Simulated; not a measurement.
# SrAl2: energies, forces and stress near the listed structure, part 2 of 2

A set of self-consistent runs on SrAl2 under further strains and shifts, swapped elements, distortions that keep the symmetry, to map its energy surface near the listed cell.

DFT PBEsol, scalar-relativistic, plane waves, PAW. Earlier steps stand in the parts before.

**6. A change within a subgroup**

What differs from the listed cell: strain xx, yy, zz, yz, xz, xy = -1.0, +0.5, -1.0, +0.0, +0.0, +0.0 %; atoms moved by 0.03 Å root mean square, at most 0.04 Å.

Contents of input.yaml:

```yaml
crystal:
  lattice:
    - [0.0, 4.1508770496, 4.0889458451]
    - [4.0889458451, 0.0, 4.0889458451]
    - [4.0889458451, 4.1508770496, 0.0]
  atoms:
    - { symbol: Sr, position: [0.0, 0.0, 0.0] }
    - { symbol: Sr, position: [0.25, 0.25, 0.25] }
    - { symbol: Al, position: [0.6214773621, 0.624678227, 0.6214773621] }
    - { symbol: Al, position: [0.1323670489, 0.6214773621, 0.624678227] }
    - { symbol: Al, position: [0.6214773621, 0.1323670489, 0.6214773621] }
    - { symbol: Al, position: [0.624678227, 0.6214773621, 0.1323670489] }
basis:
  ecutwfc: 420
kpoints:
  mp_grid: { grid: [8, 8, 8] }
hamiltonian:
  xc: pbesol
scf:
  occupations: { method: gaussian, width: 0.1 }
output:
  forces: true
  stress: true
  eigenvalues: true
  populations: true
```

Launch:

```
dft run input.yaml --threads 1 --pin off --max-ram 1331MiB --backend cpu --events-out ev --progress --plain --runs-dir out
```

The log of the run (excerpt; [...] marks lines left out):

```text
Warning: RAYON_NUM_THREADS=1 ignored (pool sized by the plan → 1); use --threads N
[...]
Pseudopotentials: kind: paw
Pseudopotential: Sr, paw, valence charge 10, recommended cutoff 420 eV (normal), Sr.paw
Pseudopotential: Al, paw, valence charge 3, recommended cutoff 420 eV (normal), Al.paw
Functional definition: PBEsol
[...]
Crystal: 6 atoms, lattice volume = 138.801 Å³
Basis set: ecut = 420 eV, 2733 PW (Γ), exchange–correlation on 80×80×80 points (8 copies of the dense FFT grid, shifted against one another)
Bands: 22, of which v1, the nominal top of the filled ones, is band 16 counted from 1 (15 counted from 0)
Symmetry: 8 space group operations
Space group: I-4m2 (ITA 119), of the structure as read, at distance tolerance 5.2e-5 Å
k-points: 59 of 512 (time reversal used)
[...]
E sigma→0 (E₀):  -9084.250915 eV
Entropy (-TS):   -0.012053 eV (-2.009 meV/atom)
Fermi energy:    7.592982 eV
[...]
--- Forces (eV/Å), atoms counted from 1 ---
  atom   1  Sr    -0.00000000    -0.00000000     0.00000000
  atom   2  Sr     0.00000000     0.00000000    -0.00000000
  atom   3  Al     0.16351383     0.20644294     0.16351383
  atom   4  Al     0.16351383    -0.20644294    -0.16351383
  atom   5  Al    -0.16351383     0.20644294    -0.16351383
  atom   6  Al    -0.16351383    -0.20644294     0.16351383
[...]
--- Stress (GPa, compression-positive) ---
        0.049984       0.000000      -0.000000
        0.000000      -1.043440      -0.000000
        0.000000      -0.000000       0.049984
  P = ⅓ Tr σ = -0.3145 GPa (-3.145 kbar)
--- Band table (eV; the first three rows and the last of 59) ---
[... band rows left out ...]
[...]
--- Löwdin populations: 6 sites ---
  site symbol       q [e]
     0     Sr      8.3342
     1     Sr      8.3307
     2     Al      3.6625
     3     Al      3.6625
     4     Al      3.6625
     5     Al      3.6625
  spilling = 0.021411 (of n_electrons = 32.000000)
```

It took 19 s on 1 thread of an x86-64 CPU, shared host; peak memory 0.56 GiB.

Per atom:

```csv
atom,Löwdin electrons
Sr1,8.33
Sr2,8.33
Al3,3.66
Al4,3.66
Al5,3.66
Al6,3.66
```

The Löwdin counts miss 0.69 of the 32 electrons, which the atomic orbitals do not span, so they are no charges.

Sizes of the forces (eV/Å): Sr1 0.00, Sr2 0.00, Al3 0.31, Al4 0.31, Al5 0.31, Al6 0.31.

**7. A distortion that keeps the symmetry**

What differs from the listed cell: strain xx, yy, zz, yz, xz, xy = +4.7, +4.7, +4.7, +0.0, +0.0, +0.0 %.

Contents of input.yaml:

```yaml
crystal:
  lattice:
    - [0.0, 4.3216007367, 4.3216007367]
    - [4.3216007367, 0.0, 4.3216007367]
    - [4.3216007367, 4.3216007367, 0.0]
  atoms:
    - { symbol: Sr, position: [0.0, 0.0, 0.0] }
    - { symbol: Sr, position: [0.25, 0.25, 0.25] }
    - { symbol: Al, position: [0.625, 0.625, 0.625] }
    - { symbol: Al, position: [0.125, 0.625, 0.625] }
    - { symbol: Al, position: [0.625, 0.125, 0.625] }
    - { symbol: Al, position: [0.625, 0.625, 0.125] }
basis:
  ecutwfc: 420
kpoints:
  mp_grid: { grid: [8, 8, 8] }
hamiltonian:
  xc: pbesol
scf:
  occupations: { method: gaussian, width: 0.1 }
output:
  forces: true
  stress: true
  eigenvalues: true
  populations: true
```

Launch:

```
dft run input.yaml --threads 1 --pin off --max-ram 1331MiB --backend cpu --events-out ev --progress --plain --runs-dir out
```

The log of the run (excerpt; [...] marks lines left out):

```text
Warning: RAYON_NUM_THREADS=1 ignored (pool sized by the plan → 1); use --threads N
[...]
[... 4 set-up lines as earlier in the session ...]
[...]
Crystal: 6 atoms, lattice volume = 161.422 Å³
Basis set: ecut = 420 eV, 3143 PW (Γ), exchange–correlation on 90×90×90 points (8 copies of the dense FFT grid, shifted against one another)
Bands: 22, of which v1, the nominal top of the filled ones, is band 16 counted from 1 (15 counted from 0)
[... 1 set-up line as earlier in the session ...]
Space group: Fd-3m (ITA 227), of the structure as read, at distance tolerance 5.4e-5 Å
k-points: 29 of 512
[...]
SCF iter   1: F=—  HF=-9083.784765 eV  |F-HF|=—  |Δ(HF+E_count)|=         —  Δρ=1.67e-3  dr2=5.54e-3  ethr=1.77e-3  ⟨swp⟩=10.7  Hψ=4563  notcnv=0
[...]
E sigma→0 (E₀):  -9083.780057 eV
Entropy (-TS):   -0.008704 eV (-1.451 meV/atom)
Fermi energy:    6.256788 eV
[...]
--- Forces (eV/Å), atoms counted from 1 ---
  atom   1  Sr    -0.00000000    -0.00000000     0.00000000
  atom   2  Sr    -0.00000000     0.00000000     0.00000000
  atom   3  Al    -0.00000000    -0.00000000     0.00000000
  atom   4  Al     0.00000000    -0.00000000    -0.00000000
  atom   5  Al     0.00000000    -0.00000000     0.00000000
  atom   6  Al     0.00000000    -0.00000000     0.00000000
[...]
--- Stress (GPa, compression-positive) ---
       -5.895784       0.000000       0.000000
       -0.000000      -5.895784       0.000000
        0.000000      -0.000000      -5.895784
  P = ⅓ Tr σ = -5.8958 GPa (-58.958 kbar)
--- Band table (eV; the first three rows and the last of 29) ---
[... band rows left out ...]
[...]
--- Löwdin populations: 6 sites ---
  site symbol       q [e]
     0     Sr      8.3879
     1     Sr      8.3879
     2     Al      3.6469
     3     Al      3.6469
     4     Al      3.6469
     5     Al      3.6469
  spilling = 0.019898 (of n_electrons = 32.000000)
```

It took 8.2 s on 1 thread of an x86-64 CPU, shared host; peak memory 0.55 GiB.

Per atom:

```csv
atom,Löwdin electrons
Sr1,8.39
Sr2,8.39
Al3,3.65
Al4,3.65
Al5,3.65
Al6,3.65
```

The Löwdin counts miss 0.64 of the 32 electrons, which the atomic orbitals do not span, so they are no charges.

**8. Changed: mixing.algorithm broyden, mixing.beta 0.1, mixing.ndim 8**

Changes to input.yaml since step 7:

```diff
@@ -20,6 +20,6 @@
   occupations: { method: gaussian, width: 0.1 }
+  mixing: { algorithm: broyden, beta: 0.1, ndim: 8 }
 output:
   forces: true
+  eigenvalues: true
   stress: true
-  eigenvalues: true
-  populations: true
```

Launch:

```
dft run input.yaml --threads 1 --pin off --max-ram 1331MiB --backend cpu --events-out ev --progress --plain --runs-dir out
```

The log of the run (excerpt; [...] marks lines left out):

```text
Warning: RAYON_NUM_THREADS=1 ignored (pool sized by the plan → 1); use --threads N
[...]
[... 4 set-up lines as earlier in the session ...]
[...]
Crystal: 6 atoms, lattice volume = 161.422 Å³
Basis set: ecut = 420 eV, 3143 PW (Γ), exchange–correlation on 90×90×90 points (8 copies of the dense FFT grid, shifted against one another)
Bands: 22, of which v1, the nominal top of the filled ones, is band 16 counted from 1 (15 counted from 0)
[... 2 set-up lines as earlier in the session ...]
k-points: 29 of 512
[...]
SCF iter   1: F=—  HF=-9083.784760 eV  |F-HF|=—  |Δ(HF+E_count)|=         —  Δρ=1.67e-3  dr2=5.54e-3  ethr=1.77e-3  ⟨swp⟩=10.7  Hψ=4563  notcnv=0
[...]
Stability not checked: this state was not tested for a lower state beside it, because the mixer in use, unlike msr1, does not test its closes by its own steps (another_mixer; see scf.mixing.algorithm and scf.lower_state_search)
Free energy (F): -9083.784409 eV
[...]
E sigma→0 (E₀):  -9083.780057 eV
Entropy (-TS):   -0.008704 eV (-1.451 meV/atom)
Fermi energy:    6.256810 eV
[...]
--- Forces (eV/Å), atoms counted from 1 ---
  atom   1  Sr    -0.00000000    -0.00000000     0.00000000
  atom   2  Sr     0.00000000     0.00000000    -0.00000000
  atom   3  Al     0.00000000    -0.00000000     0.00000000
  atom   4  Al     0.00000000    -0.00000000     0.00000000
  atom   5  Al     0.00000000     0.00000000     0.00000000
  atom   6  Al     0.00000000    -0.00000000     0.00000000
[...]
--- Stress (GPa, compression-positive) ---
       -5.895700       0.000000       0.000000
        0.000000      -5.895700      -0.000000
        0.000000       0.000000      -5.895700
  P = ⅓ Tr σ = -5.8957 GPa (-58.957 kbar)
--- Band table (eV; the first three rows and the last of 29) ---
[... band rows left out ...]
[...]
```

Run time: 7.5 s. Hardware: 1 thread of an x86-64 CPU, shared host; peak memory 0.55 GiB.

```csv
run,ending,energy change,pressure (GPa),gap (eV),force (eV/Å),cycles,time
step 7,converged,0,-5.9,0.00,0.00,6,8.2 s
variant,converged,0.0 meV/atom,-5.9,0.00,0.00,9,7.5 s
```

Same state: the changed mixing leaves the energy within 0.5 meV/atom. Cost: 9 SCF cycles against 6.

**9. Summary of results**

The summary covers parts 1 to 2.

| step | case | energy (meV/atom) | pressure (GPa) | largest force (eV/Å) | gap on the mesh (eV) |
| --- | --- | --- | --- | --- | --- |
|  | listed cell, run earlier | 0 | -1.1 | 0.00 | 0.00 |
| 3 | substitution of an element, cell strained: Al → B | n/a | -15.8 | 0.00 | 0.00 |
| 5 | a change within the space group | -0.5 | 1.0 | 0.00 | 0.00 |
| 6 | a change within a subgroup | +3.0 | -0.3 | 0.31 | 0.00 |
| 7 | a distortion that keeps the symmetry | +81.5 | -5.9 | 0.00 | 0.00 |

Energies are counted from the listed cell, with the smearing taken to zero. Other atoms or functionals have another zero of energy (n/a). A gap of 0.00 means none on the mesh at this level.

What this shows: At the listed geometry the pressure is -1.1 GPa and the largest force 0.00 eV/Å: not this functional's equilibrium. The lowest comparable point ties with the listed cell within 3 meV/atom. The costliest is step 7, at 81 meV/atom. Among the distorted cells of the listed formula and level the largest force, 0.31 eV/Å, comes in step 6, shared by 4 atoms. The distorted cells of the listed formula and level show no gap on the mesh.
